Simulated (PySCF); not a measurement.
# O3Si3: levels of theory, part 2 of 4

The task, for O3Si3: compare levels of theory; the runs are relaxation and vibrations and intensities.

PySCF 2.14.0; relaxation, pbe, def2-tzvp, and further levels as typed in the inputs. The steps go on from the part before.

**3. Vibrations and intensities: vibrations and intensities, pbe, def2-tzvp**

It takes the final geometry of step 2.

run.py reads:

```python
from pyscf import gto, dft
from pyscf.hessian import thermo
import numpy as np
mol = gto.M(atom="mol.xyz", basis="def2-tzvp", charge=1, spin=1, verbose=4)
mf = dft.UKS(mol, xc="pbe").density_fit().run(conv_tol=1e-9)
for i in range(6):  # look for a lower solution of the same spin
    mo, _, ok, _ = mf.stability(return_status=True)
    if ok: break
    mf.kernel(mf.make_rdm1(mo, mf.mo_occ))
print(f"converged SCF energy = {mf.e_tot:.10f}, stable: {ok}")
mol.verbose = 0; x = mol.atom_coords(); n = x.size; h = np.zeros((n, n + 3))
def point(d):  # for finite differences of the forces
    m = mol.set_geom_(x + d.reshape(-1, 3), unit="Bohr", inplace=False); s = dft.UKS(m, xc="pbe").density_fit()
    s.grids.level = 4
    s.run(mf.make_rdm1(), conv_tol=1e-10); g = s.nuc_grad_method(); g.grid_response = True
    return np.append(g.kernel(), s.dip_moment(unit="AU", verbose=0))
for k in range(n): d = np.zeros(n); d[k] = 0.01; h[k] = (point(d) - point(-d)) / 0.02
H = (h[:, :n] + h[:, :n].T) / 2
f = thermo.harmonic_analysis(mol, H.reshape(mol.natm, 3, mol.natm, 3).transpose(0, 2, 1, 3))
print("harmonic vibrations: frequency (1/cm), infrared intensity (km/mol)")
for w, q in zip(f["freq_wavenumber"], f["norm_mode"]): t = q.ravel() @ h[:, n:]; print(f"  {w.real - w.imag:9.2f} {974.88 * t @ t:9.2f}")
```

Run with:

```console
> python run.py
```

Log:

```text
[INPUT] num. atoms = 6
[INPUT] num. electrons = 65
[INPUT] charge = 1
[INPUT] spin (= nelec alpha-beta = 2S) = 1
[INPUT] symmetry False subgroup None
[INPUT] Mole.unit = angstrom
[INPUT] Symbol           X                Y                Z      unit          X                Y                Z       unit  Magmom
[INPUT]  1 Si     1.768551950000  -0.055933740000   0.030567750000 AA    3.342078822565  -0.105699449723   0.057764675744 Bohr   0.0
[INPUT]  2 O      0.618770240000   1.152425970000   0.024930780000 AA    1.169306287631   2.177769462136   0.047112346272 Bohr   0.0
[INPUT]  3 Si    -1.005782030000   1.536394880000   0.017357150000 AA   -1.900652577709   2.903365542384   0.032800259803 Bohr   0.0
[INPUT]  4 O     -1.664747610000  -0.085282700000   0.012038370000 AA   -3.145917049424  -0.161160946163   0.022749222286 Bohr   0.0
[INPUT]  5 Si    -0.921500570000  -1.531028350000   0.007595060000 AA   -1.741383700931  -2.893224270445   0.014352583300 Bohr   0.0
[INPUT]  6 O      0.702151550000  -1.445517180000   0.017200240000 AA    1.326874127439  -2.731631578554   0.032503742877 Bohr   0.0

nuclear repulsion = 403.808926142819
number of shells = 72
number of NR pGTOs = 327
number of NR cGTOs = 204
basis = def2-tzvp
ecp = {}

******** <class 'pyscf.df.df_jk.DFUKS'> ********
method = DFUKS
initial guess = minao
damping factor = 0
level_shift factor = 0
DIIS = <class 'pyscf.scf.diis.CDIIS'>
diis_start_cycle = 1
diis_space = 8
diis_damp = 0
SCF conv_tol = 1e-09
SCF conv_tol_grad = None
SCF max_cycles = 50
direct_scf = False
number electrons alpha = 33  beta = 32
XC library pyscf.dft.libxc version 7.0.0
    S. Lehtola, C. Steigemann, M. J.T. Oliveira, and M. A.L. Marques.,  SoftwareX 7, 1–5 (2018)
XC functionals = pbe
    J. P. Perdew, K. Burke, and M. Ernzerhof.,  Phys. Rev. Lett. 77, 3865 (1996)
    J. P. Perdew, K. Burke, and M. Ernzerhof.,  Phys. Rev. Lett. 78, 1396 (1997)
    J. P. Perdew, K. Burke, and M. Ernzerhof.,  Phys. Rev. Lett. 77, 3865 (1996)
    J. P. Perdew, K. Burke, and M. Ernzerhof.,  Phys. Rev. Lett. 78, 1396 (1997)
radial grids:
    Treutler-Ahlrichs [JCP 102, 346 (1995); DOI:10.1063/1.469408] (M4) radial grids

becke partition: Becke, JCP 88, 2547 (1988); DOI:10.1063/1.454033
pruning grids: <function nwchem_prune at 0x7d6f62f7dc60>
grids dens level: 3
symmetrized grids: False
atomic radii adjust function: <function treutler_atomic_radii_adjust at 0x7d6f62f7e980>
small_rho_cutoff = 0
Set gradient conv threshold to 3.16228e-05
tot grids = 99792
init E= -1094.38548289752
[... the frontier-level lines of each cycle are left out ...]


cycle= 1 E= -1093.08922416792  delta_E=  1.3  |g|= 1.06  |ddm|= 1.76
cycle= 2 E= -1089.591741299  delta_E=  3.5  |g|= 2.84  |ddm|= 2.02
cycle= 3 E= -1093.4196149279  delta_E= -3.83  |g|= 0.372  |ddm|= 1.71
cycle= 4 E= -1093.30907779111  delta_E= 0.111  |g|= 0.525  |ddm|= 1.28
cycle= 5 E= -1093.47110236742  delta_E= -0.162  |g|= 0.164  |ddm|= 1.22
cycle= 6 E= -1093.49270573153  delta_E= -0.0216  |g|= 0.0691  |ddm|= 0.32
cycle= 7 E= -1093.49329876631  delta_E= -0.000593  |g|= 0.0372  |ddm|= 0.0905
cycle= 8 E= -1093.49433079015  delta_E= -0.00103  |g|= 0.0141  |ddm|= 0.0856
cycle= 9 E= -1093.49425806223  delta_E= 7.27e-05  |g|= 0.0168  |ddm|= 0.0712
cycle= 10 E= -1093.49445592262  delta_E= -0.000198  |g|= 0.00217  |ddm|= 0.0472
cycle= 11 E= -1093.49445793368  delta_E= -2.01e-06  |g|= 0.00172  |ddm|= 0.0117
cycle= 12 E= -1093.49446071837  delta_E= -2.78e-06  |g|= 0.000518  |ddm|= 0.00698
cycle= 13 E= -1093.49446089924  delta_E= -1.81e-07  |g|= 0.000425  |ddm|= 0.00187
cycle= 14 E= -1093.49446098687  delta_E= -8.76e-08  |g|= 0.000125  |ddm|= 0.000483
cycle= 15 E= -1093.49446099702  delta_E= -1.01e-08  |g|= 5.12e-05  |ddm|= 0.000294
cycle= 16 E= -1093.49446099861  delta_E= -1.59e-09  |g|= 2.33e-05  |ddm|= 8.71e-05
cycle= 17 E= -1093.49446099891  delta_E= -3e-10  |g|= 3.26e-06  |ddm|= 3.3e-05
Extra cycle  E= -1093.4944609989  delta_E= 9.32e-12  |g|= 5.66e-06  |ddm|= 1.5e-05
converged SCF energy = -1093.4944609989  <S^2> = 0.75333367  2S+1 = 2.0033309
uhf_internal: lowest eigs of H = [0.07851852 0.12179998 0.14211969]
<class 'pyscf.df.df_jk.DFUKS'> wavefunction is stable in the internal stability analysis
converged SCF energy = -1093.4944609989, stable: True
harmonic vibrations: frequency (1/cm), infrared intensity (km/mol)
     102.88      0.01
     129.22      0.00
     203.11      7.69
     222.19     15.85
     264.87      8.61
     452.78      8.52
     532.48     15.55
     535.71     13.69
     590.46     61.99
     750.39      5.93
     789.46      2.04
     861.07      0.38
```

It took 21 min on 2 threads of Intel Xeon Platinum 8488C (Sapphire Rapids), shared host.

Harmonic frequencies from the force constants, with isotope-averaged masses (PySCF's default) and rigid motions projected out (i: imaginary):

| mode | cm⁻¹ | IR (km/mol) |
| --- | --- | --- |
| 1 | 103 | 0.0 |
| 2 | 129 | 0.0 |
| 3 | 203 | 7.7 |
| 4 | 222 | 15.8 |
| 5 | 265 | 8.6 |
| 6 | 453 | 8.5 |
| 7 | 532 | 15.6 |
| 8 | 536 | 13.7 |
| 9 | 590 | 62.0 |
| 10 | 750 | 5.9 |
| 11 | 789 | 2.0 |
| 12 | 861 | 0.4 |

(Continued in part 3 of 4.)
